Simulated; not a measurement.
# Cd (Cadmium): properties at the relaxed cell, part 2 of 3

Aim: for Cd (Cadmium), compare with the cell as listed and measure the bulk modulus from energies at several volumes.

DFT PBE, scalar-relativistic, plane waves, PAW.

## 6. Volume × 1.06

File input.yaml:

```yaml
crystal:
  lattice:
    - [3.0612430037, 0.0, 0.0]
    - [-1.5306215018, 2.6511142084, 0.0]
    - [0.0, 0.0, 5.9914834043]
  atoms:
    - { symbol: Cd, position: [0.3333333333, 0.6666666667, 0.25] }
    - { symbol: Cd, position: [0.6666666667, 0.3333333333, 0.75] }
basis:
  ecutwfc: 420
kpoints:
  mp_grid: { grid: [18, 18, 8] }
hamiltonian:
  xc: pbe
scf:
  occupations: { method: gaussian, width: 0.1 }
output:
  forces: true
  stress: true
  eigenvalues: true
relax:
  adjacent_minimum: "off"
  f_tol: 0.01
  max_steps: 30
  cell: { stress_tol: 0.1, fix: [volume] }
```

On the command line:

```sh
> dft run input.yaml --threads 1 --pin off --max-ram 2560MiB --backend cpu --events-out ev --progress --plain --runs-dir out
```

The log of the run:

```text
Warning: RAYON_NUM_THREADS=1 ignored (pool sized by the plan → 1); use --threads N
Engine: dft, aarch64-unknown-linux-gnu
Pseudopotentials: kind: paw
Pseudopotential: Cd, paw, valence charge 20, recommended cutoff 420 eV (normal), Cd.paw
Functional definition: PBE
  parameter kappa = 0.804
  parameter beta = 0.06672455060314922
  exchange = pbe_x(kappa = kappa, mu = beta*pi^2/3)
  correlation = pbe_c(beta = beta)
Crystal: 2 atoms, lattice volume = 48.625 Å³
Basis set: ecut = 420 eV, 945 PW (Γ), exchange–correlation on 48×48×90 points (8 copies of the dense FFT grid, shifted against one another)
Bands: 24, of which v1, the nominal top of the filled ones, is band 20 counted from 1 (19 counted from 0)
Symmetry: 24 space group operations
Space group: P63/mmc (ITA 194), of the structure as read, at distance tolerance 3.6e-5 Å
k-points: 185 of 2592
Non-local potential: Cd, projectors of the file, l = 0: 3, l = 1: 2, l = 2: 2, l = 3: 1
PAW form: soft (Blöchl's): semilocal exchange-correlation on the pseudo side does not see the compensation charge
PAW one-centre angular grid: Cd, 590 points (default); XC on 64 Gauss nodes
Initial density: superposition of atomic densities (neutral atoms: chi_scale 0, normalization atom), corrected by the library's trained network
Initial wavefunctions: pseudopotential atomic-orbital guess
Functional: x = pbe(κ = 0.804, μ = 0.2195149727645171), c = pbe(β = 0.06672455060314922)
SCF iter   1: F=—  HF=-16508.890042 eV  |F-HF|=—  |Δ(HF+E_count)|=         —  Δρ=9.18e-4  dr2=4.53e-4  ethr=1.77e-3  ⟨swp⟩=5.6  Hψ=16914  notcnv=0
preconditioner: auto → Kerker (q_TF=auto, 2.641 Å⁻¹)  [metal: Δε(μ)=0.037 eV  Ē_g=12.645 eV  σ=0.100 eV  W_gap=0.20  n_scr=22 (ndim 8)  ℏωp=26.1 eV  f_vac=0.000  D(μ)=0.65/eV (n_scr^D=2)]
SCF iter   2: F=—  HF=-16508.890587 eV  |F-HF|=—  |Δ(HF+E_count)|=   5.45e-4  Δρ=6.30e-4  dr2=2.37e-4  ethr=1.13e-6  ⟨swp⟩=2.1  Hψ=8067  notcnv=0
SCF iter   3: F=—  HF=-16508.890612 eV  |F-HF|=—  |Δ(HF+E_count)|=   2.50e-5  Δρ=1.30e-4  dr2=1.39e-5  ethr=5.93e-7  ⟨swp⟩=2.0  Hψ=4801  notcnv=0
SCF iter   4: F=—  HF=-16508.890620 eV  |F-HF|=—  |Δ(HF+E_count)|=   7.92e-6  Δρ=6.12e-5  dr2=1.22e-6  ethr=3.48e-8  ⟨swp⟩=2.0  Hψ=6659  notcnv=0
iter 5 did not close the SCF: its close was put off for the readings that it lacked (scf_convergence_deferred on its scf_iter line)
SCF iter   5: F=-16508.890620 eV  HF=-16508.890620 eV  |F-HF|=8.45e-8  |Δ(HF+E_count)|=   2.82e-7  Δρ=1.55e-5  dr2=8.72e-8  ethr=3.06e-9  ⟨swp⟩=2.0  Hψ=7720  notcnv=0
SCF iter   6: F=-16508.890620 eV  HF=-16508.890620 eV  |F-HF|=5.15e-9  |Δ(HF+E_count)|=   9.23e-8  Δρ=5.85e-6  dr2=1.52e-8  ethr=2.18e-10  ⟨swp⟩=2.2  Hψ=13695  notcnv=0
SCF 1 converged in 6 iterations: F = -16508.890620 eV  dr2 = 1.52e-8
relax step   1: F+E_penalty+E_count = -16508.89062006 eV  Δ(F+E_penalty+E_count) = +0.000e0 eV  max|allowed force component| = 8.789e-17 eV/Å  Δτ_max = 0.0000 Å  P = -2.078 GPa  Ω = 48.625 Å³  fix = [volume]  reactions: volume -2.078 GPa  (6 SCF iters, dr2 threshold 1.00e-7 eV, accepted)
Initial density: handed on by an earlier stage of this run
Initial wavefunctions: those handed on with the density
iter 1 solved again at ethr=7.93e-8 eV; its pass at ethr=3.10e-3 eV (dr2=3.17e-5 eV) is discarded
SCF iter   1: F=—  HF=-16508.891085 eV  |F-HF|=—  |Δ(HF+E_count)|=         —  Δρ=1.49e-4  dr2=1.31e-5  ethr=7.93e-8  ⟨swp⟩=2.1  Hψ=21143  notcnv=0
preconditioner: auto → Kerker (q_TF=auto, 2.641 Å⁻¹)  [metal: Δε(μ)=0.022 eV  Ē_g=12.657 eV  σ=0.100 eV  W_gap=0.12  n_scr=22 (ndim 8)  ℏωp=26.1 eV  f_vac=0.000  D(μ)=0.61/eV (n_scr^D=2)]
SCF iter   2: F=—  HF=-16508.891083 eV  |F-HF|=—  |Δ(HF+E_count)|=   1.28e-6  Δρ=8.97e-5  dr2=5.34e-6  ethr=3.28e-8  ⟨swp⟩=1.1  Hψ=4556  notcnv=0
SCF iter   3: F=—  HF=-16508.891083 eV  |F-HF|=—  |Δ(HF+E_count)|=   5.62e-7  Δρ=3.42e-5  dr2=8.26e-7  ethr=1.34e-8  ⟨swp⟩=1.0  Hψ=4440  notcnv=0
SCF iter   4: F=-16508.891083 eV  HF=-16508.891083 eV  |F-HF|=3.88e-8  |Δ(HF+E_count)|=   1.48e-7  Δρ=9.55e-6  dr2=6.49e-8  ethr=5.00e-10  ⟨swp⟩=2.8  Hψ=16200  notcnv=0
SCF 2 converged in 4 iterations: F = -16508.891083 eV  dr2 = 6.49e-8
relax step   2: F+E_penalty+E_count = -16508.89108264 eV  Δ(F+E_penalty+E_count) = -4.626e-4 eV  max|allowed force component| = 3.701e-17 eV/Å  Δτ_max = 0.0000 Å  P = -2.038 GPa  Ω = 48.625 Å³  energy of the carried Pulay correction = -1.890e-6 eV  fix = [volume]  reactions: volume -2.038 GPa  (4 SCF iters, dr2 threshold 2.00e-7 eV, accepted)
Basis set: ecut = 420 eV, 957 PW (Γ), exchange–correlation on 48×48×90 points (8 copies of the dense FFT grid, shifted against one another)
iter 1 solved again at ethr=5.78e-7 eV; its pass at ethr=3.10e-3 eV (dr2=2.31e-4 eV) is discarded
SCF iter   1: F=—  HF=-16508.891269 eV  |F-HF|=—  |Δ(HF+E_count)|=         —  Δρ=6.30e-4  dr2=2.45e-4  ethr=5.78e-7  ⟨swp⟩=2.2  Hψ=25019  notcnv=0
preconditioner: auto → Kerker (q_TF=auto, 2.641 Å⁻¹)  [metal: Δε(μ)=0.050 eV  Ē_g=12.694 eV  σ=0.100 eV  W_gap=0.27  n_scr=22 (ndim 8)  ℏωp=26.1 eV  f_vac=0.000  D(μ)=0.57/eV (n_scr^D=2)]
SCF iter   2: F=—  HF=-16508.891247 eV  |F-HF|=—  |Δ(HF+E_count)|=   2.24e-5  Δρ=3.92e-4  dr2=1.10e-4  ethr=5.78e-7  ⟨swp⟩=1.0  Hψ=4440  notcnv=0
SCF iter   3: F=—  HF=-16508.891230 eV  |F-HF|=—  |Δ(HF+E_count)|=   1.65e-5  Δρ=1.37e-4  dr2=1.43e-5  ethr=2.76e-7  ⟨swp⟩=1.1  Hψ=4455  notcnv=0
SCF iter   4: F=—  HF=-16508.891228 eV  |F-HF|=—  |Δ(HF+E_count)|=   2.56e-6  Δρ=3.74e-5  dr2=1.02e-6  ethr=3.58e-8  ⟨swp⟩=2.1  Hψ=6694  notcnv=0
SCF iter   5: F=-16508.891228 eV  HF=-16508.891228 eV  |F-HF|=6.91e-9  |Δ(HF+E_count)|=   2.52e-7  Δρ=9.91e-6  dr2=2.69e-8  ethr=4.39e-10  ⟨swp⟩=5.2  Hψ=17919  notcnv=0
SCF 3 converged in 5 iterations: F = -16508.891228 eV  dr2 = 2.69e-8
relax step   3: F+E_penalty+E_count = -16508.89122762 eV  Δ(F+E_penalty+E_count) = -1.450e-4 eV  max|allowed force component| = 7.864e-17 eV/Å  Δτ_max = 0.0000 Å  P = -1.739 GPa  Ω = 48.625 Å³  energy of the carried Pulay correction = -1.023e-5 eV  fix = [volume]  reactions: volume -1.739 GPa  (5 SCF iters, dr2 threshold 1.76e-7 eV, accepted)
iter 1 solved again at ethr=8.49e-8 eV; its pass at ethr=3.10e-3 eV (dr2=3.40e-5 eV) is discarded
SCF iter   1: F=—  HF=-16508.891622 eV  |F-HF|=—  |Δ(HF+E_count)|=         —  Δρ=2.18e-4  dr2=2.89e-5  ethr=8.49e-8  ⟨swp⟩=2.5  Hψ=24540  notcnv=0
preconditioner: auto → Kerker (q_TF=auto, 2.641 Å⁻¹)  [metal: Δε(μ)=0.046 eV  Ē_g=12.690 eV  σ=0.100 eV  W_gap=0.25  n_scr=22 (ndim 8)  ℏωp=26.1 eV  f_vac=0.000  D(μ)=0.55/eV (n_scr^D=2)]
SCF iter   2: F=—  HF=-16508.891619 eV  |F-HF|=—  |Δ(HF+E_count)|=   2.81e-6  Δρ=1.37e-4  dr2=1.30e-5  ethr=7.22e-8  ⟨swp⟩=1.0  Hψ=4440  notcnv=0
SCF iter   3: F=—  HF=-16508.891618 eV  |F-HF|=—  |Δ(HF+E_count)|=   1.41e-6  Δρ=4.18e-5  dr2=1.48e-6  ethr=3.26e-8  ⟨swp⟩=1.2  Hψ=4502  notcnv=0
SCF iter   4: F=-16508.891618 eV  HF=-16508.891618 eV  |F-HF|=5.07e-8  |Δ(HF+E_count)|=   1.96e-7  Δρ=1.14e-5  dr2=9.38e-8  ethr=4.52e-10  ⟨swp⟩=2.5  Hψ=15685  notcnv=0
SCF 4 converged in 4 iterations: F = -16508.891618 eV  dr2 = 9.38e-8
relax step   4: F+E_penalty+E_count = -16508.89161782 eV  Δ(F+E_penalty+E_count) = -3.902e-4 eV  max|allowed force component| = 7.864e-17 eV/Å  Δτ_max = 0.0000 Å  P = -1.866 GPa  Ω = 48.625 Å³  energy of the carried Pulay correction = -7.236e-6 eV  fix = [volume]  reactions: volume -1.866 GPa  (4 SCF iters, dr2 threshold 1.81e-7 eV, accepted)
Initial wavefunctions: pseudopotential atomic-orbital guess (no wavefunctions were taken with the density)
iter 1 solved again at ethr=3.93e-9 eV; its pass at ethr=3.10e-3 eV (dr2=1.57e-6 eV) is discarded
SCF iter   1: F=—  HF=-16508.891618 eV  |F-HF|=—  |Δ(HF+E_count)|=         —  Δρ=3.23e-5  dr2=1.72e-7  ethr=3.93e-9  ⟨swp⟩=3.6  Hψ=29124  notcnv=0
preconditioner: auto → Kerker (q_TF=auto, 2.641 Å⁻¹)  [metal: Δε(μ)=0.047 eV  Ē_g=12.688 eV  σ=0.100 eV  W_gap=0.26  n_scr=22 (ndim 8)  ℏωp=26.1 eV  f_vac=0.000  D(μ)=0.55/eV (n_scr^D=2)]
SCF iter   2: F=—  HF=-16508.891618 eV  |F-HF|=—  |Δ(HF+E_count)|=   1.90e-7  Δρ=1.75e-5  dr2=5.73e-8  ethr=4.30e-10  ⟨swp⟩=1.0  Hψ=4528  notcnv=0
SCF iter   3: F=—  HF=-16508.891618 eV  |F-HF|=—  |Δ(HF+E_count)|=   3.07e-8  Δρ=2.27e-6  dr2=4.49e-9  ethr=1.43e-10  ⟨swp⟩=2.1  Hψ=6749  notcnv=0
SCF iter   4: F=—  HF=-16508.891618 eV  |F-HF|=—  |Δ(HF+E_count)|=  2.62e-10  Δρ=1.20e-6  dr2=8.07e-10  ethr=1.12e-11  ⟨swp⟩=2.3  Hψ=6583  notcnv=0
SCF iter   5: F=-16508.891618 eV  HF=-16508.891618 eV  |F-HF|=0.00e0  |Δ(HF+E_count)|=  3.64e-12  Δρ=2.21e-7  dr2=1.64e-11  ethr=1.00e-12  ⟨swp⟩=2.3  Hψ=16468  notcnv=0
SCF 5 converged in 5 iterations: F = -16508.891618 eV  dr2 = 1.64e-11
relax step   5: F+E_penalty+E_count = -16508.89161820 eV  Δ(F+E_penalty+E_count) = -3.751e-7 eV  max|allowed force component| = 7.401e-17 eV/Å  Δτ_max = 0.0000 Å  P = -1.866 GPa  Ω = 48.625 Å³  fix = [volume]  reactions: volume -1.866 GPa  stress off target by 5.14e-2 GPa on what of the cell is left free  SCF on the basis re-selected at this cell (its energy is not comparable with the rows above)  (5 SCF iters)
basis re-selected at this cell: Δ(F+E_penalty+E_count) = -3.751e-7 eV, ΔP = -0.000 GPa vs the last step (what re-selecting the basis moved, of the pressure what is left beyond the Pulay correction that the steps carried, after the strain that the cell walked since its last selection, with what the two solves' SCF thresholds leave and, on support functions, any second-order correction that the steps lacked; it is no measure of the basis error at this ecutwfc). This SCF's stress stands 5.14e-2 GPa from its target on what of the cell is left free (relax.cell.stress_tol is 1.00e-1 GPa) and its largest allowed force component is 7.40e-17 eV/Å (relax.f_tol is 1.00e-2 eV/Å): within both
SCF converged after 5 iterations
Free energy (F): -16508.891618 eV
Harris-Foulkes:  -16508.891618 eV  (|F-HF|=0.00e0)
Internal energy: -16508.888881 eV  (E = F + TS)
E sigma→0 (E₀):  -16508.890250 eV
Entropy (-TS):   -0.002737 eV (-1.368 meV/atom)
Fermi energy:    12.554986 eV
--- Per-component energies (eV) ---
  E_band       = -865.812311
  E_kinetic    = 1008.410127
  E_local      = -6304.591500  (includes V_loc(G=0)·N_el)
  E_nonlocal   = 64.225939
  E_hartree    = 2943.264912
  E_xc         = -353.454217
  E_vxc        = -443.227459  (∫ρ·V_xc dr)
  E_paw        = -8164.387324  (= ΣΔE_a)
  E_vpaw       = -1077.159529  (= ΣTr[D̂ρ^β])
  E_aug_tail   = 0.000027  (compensation charges beyond the density's cutoff)
  E_ewald      = -5702.356845
  E_smearing   = -0.002737  (= −TS)
  E_closure    = -0.000000  (closes the sum)
  Σ components = -16508.891618   (vs F -16508.891618, Δ=0.00e0)
--- Forces (eV/Å), atoms counted from 1 ---
  atom   1  Cd     0.00000000    -0.00000000    -0.00000000
  atom   2  Cd    -0.00000000     0.00000000     0.00000000
  max |Σ_I F_I| component: 1.85e-17 eV/Å
--- Stress (GPa, compression-positive) ---
       -1.839942      -0.000000       0.000000
       -0.000000      -1.839942       0.000000
        0.000000       0.000000      -1.917094
  P = ⅓ Tr σ = -1.8657 GPa (-18.657 kbar)
--- Band table (eV; the first three rows and the last of 185) ---
  k-point 0: bands = ["-90.3509", "-90.3506", "-51.4093", "-51.4015", "-51.3780", "-51.3780", "-51.3773", "-51.3773", "3.0674", "3.2070", "3.5612", "3.5612", "3.5895", "3.5895", "4.0521", "4.0521", "4.1946", "4.1946", "4.5326", "8.9691", "9.9210", "20.9896", "25.0634", "26.3767"]
  k-point 1: bands = ["-90.3509", "-90.3506", "-51.4090", "-51.4018", "-51.3780", "-51.3780", "-51.3773", "-51.3773", "3.0728", "3.2022", "3.5614", "3.5614", "3.5876", "3.5876", "4.0585", "4.0585", "4.1900", "4.1900", "4.6100", "8.2278", "10.7947", "20.1693", "25.9298", "26.3912"]
  k-point 2: bands = ["-90.3509", "-90.3506", "-51.4082", "-51.4026", "-51.3779", "-51.3779", "-51.3774", "-51.3774", "3.0884", "3.1878", "3.5623", "3.5623", "3.5826", "3.5826", "4.0761", "4.0761", "4.1766", "4.1766", "4.8425", "7.2849", "12.1335", "18.5879", "26.4076", "27.0442"]
  k-point 184: bands = ["-90.3475", "-90.3475", "-51.4063", "-51.4063", "-51.4057", "-51.4057", "-51.4003", "-51.4003", "3.5003", "3.5003", "3.6073", "3.6073", "3.7542", "3.7542", "3.8120", "3.8120", "4.1463", "4.1463", "13.8677", "13.8677", "13.9638", "13.9638", "14.4730", "14.4730"]
--- Relaxed structure (4 steps of the walk, 4 accepted, 1 SCFs on fresh bases) ---
  F+E_penalty+E_count = -16508.89161820 eV   max|allowed force component| = 7.401e-17 eV/Å   (the final SCF, on the basis selected at the relaxed cell)
  cell:  # Å, volume = 48.6251 Å³
    - [3.0413067187234537, -2.867957388292719e-11, -3.500654103068307e-30]
    - [-1.5206533593368896, 2.6338488791291446, 3.2157154248565205e-19]
    - [1.7388041497311047e-33, 7.267474762108443e-19, 6.070291254055195]
  atoms:
    - { symbol: Cd, position: [0.33333333333333337, 0.6666666666666667, 0.25000000000000006] }
    - { symbol: Cd, position: [0.6666666666666667, 0.33333333333333337, 0.7500000000000002] }
```

Wall time 57 s (1 thread of an Arm CPU, shared host); peak memory 0.44 GiB.

The steps of the relaxation:

```
step  E - E(step 1) (eV/cell)  largest force component (eV/Å)  pressure (GPa)  volume (Å³)
   1                   0.0000                          0.0000           -2.08        48.63
   2                  -0.0005                          0.0000           -2.04        48.63
   3                  -0.0006                          0.0000           -1.74        48.63
   4                  -0.0010                          0.0000           -1.87        48.63
   5                  -0.0010                          0.0000           -1.87        48.63
```

Step 1 is the start. Step 5 repeats the geometry before it on a plane-wave basis chosen anew for that cell, so its energy need not be comparable with the rows above.

|  | before | after | change |
| --- | --- | --- | --- |
| a (Å) | 3.061 | 3.041 | -0.7 % |
| b (Å) | 3.061 | 3.041 | -0.7 % |
| c (Å) | 5.991 | 6.070 | +1.3 % |
| volume (Å³/atom) | 24.31 | 24.31 | 0.0 % |
| shortest distance (Å) | 3.061 | 3.041 | -0.7 % |
| space group (0.01 Å) | P6_3/mmc | P6_3/mmc | same |

The run keeps the 24 symmetry operations of the start, so it could not have lowered the symmetry.

## 7. Volume × 0.91

input.yaml: that of step 6 with these lines changed.

```diff
@@ -2,5 +2,5 @@
   lattice:
-    - [3.0612430037, 0.0, 0.0]
-    - [-1.5306215018, 2.6511142084, 0.0]
-    - [0.0, 0.0, 5.9914834043]
+    - [2.9773071308, 0.0, 0.0]
+    - [-1.4886535654, 2.5784236102, 0.0]
+    - [0.0, 0.0, 5.4377373125]
   atoms:
```

On the command line:

```sh
> dft run input.yaml --threads 1 --pin off --max-ram 2560MiB --backend cpu --events-out ev --progress --plain --runs-dir out
```

The log of the run, shortened:

```text
[...]
relax step   4: F+E_penalty+E_count = -16508.85715939 eV  Δ(F+E_penalty+E_count) = -5.571e-6 eV  max|allowed force component| = 2.961e-16 eV/Å  Δτ_max = 0.0000 Å  P = +4.664 GPa  Ω = 41.744 Å³  fix = [volume]  reactions: volume +4.664 GPa  stress off target by 1.09e-2 GPa on what of the [...]
SCF converged after 4 iterations
Free energy (F): -16508.857159 eV
[...]
E sigma→0 (E₀):  -16508.855923 eV
[...]
  cell:  # Å, volume = 41.7442 Å³
    - [2.984602776111057, 0.0, 8.264858400908631e-34]
    - [-1.4923013880555285, 2.5847418243177347, -5.086772844970063e-34]
    - [1.509489177106259e-33, -2.0126522361416785e-34, 5.411185494324379]
  atoms:
    - { symbol: Cd, position: [0.33333333333333326, 0.6666666666666665, 0.25] }
    - { symbol: Cd, position: [0.6666666666666665, 0.33333333333333326, 0.7499999999999999] }
```

It took 60 s on 1 thread of an Arm CPU, shared host; peak memory 0.41 GiB.

(Continued in part 3 of 3.)
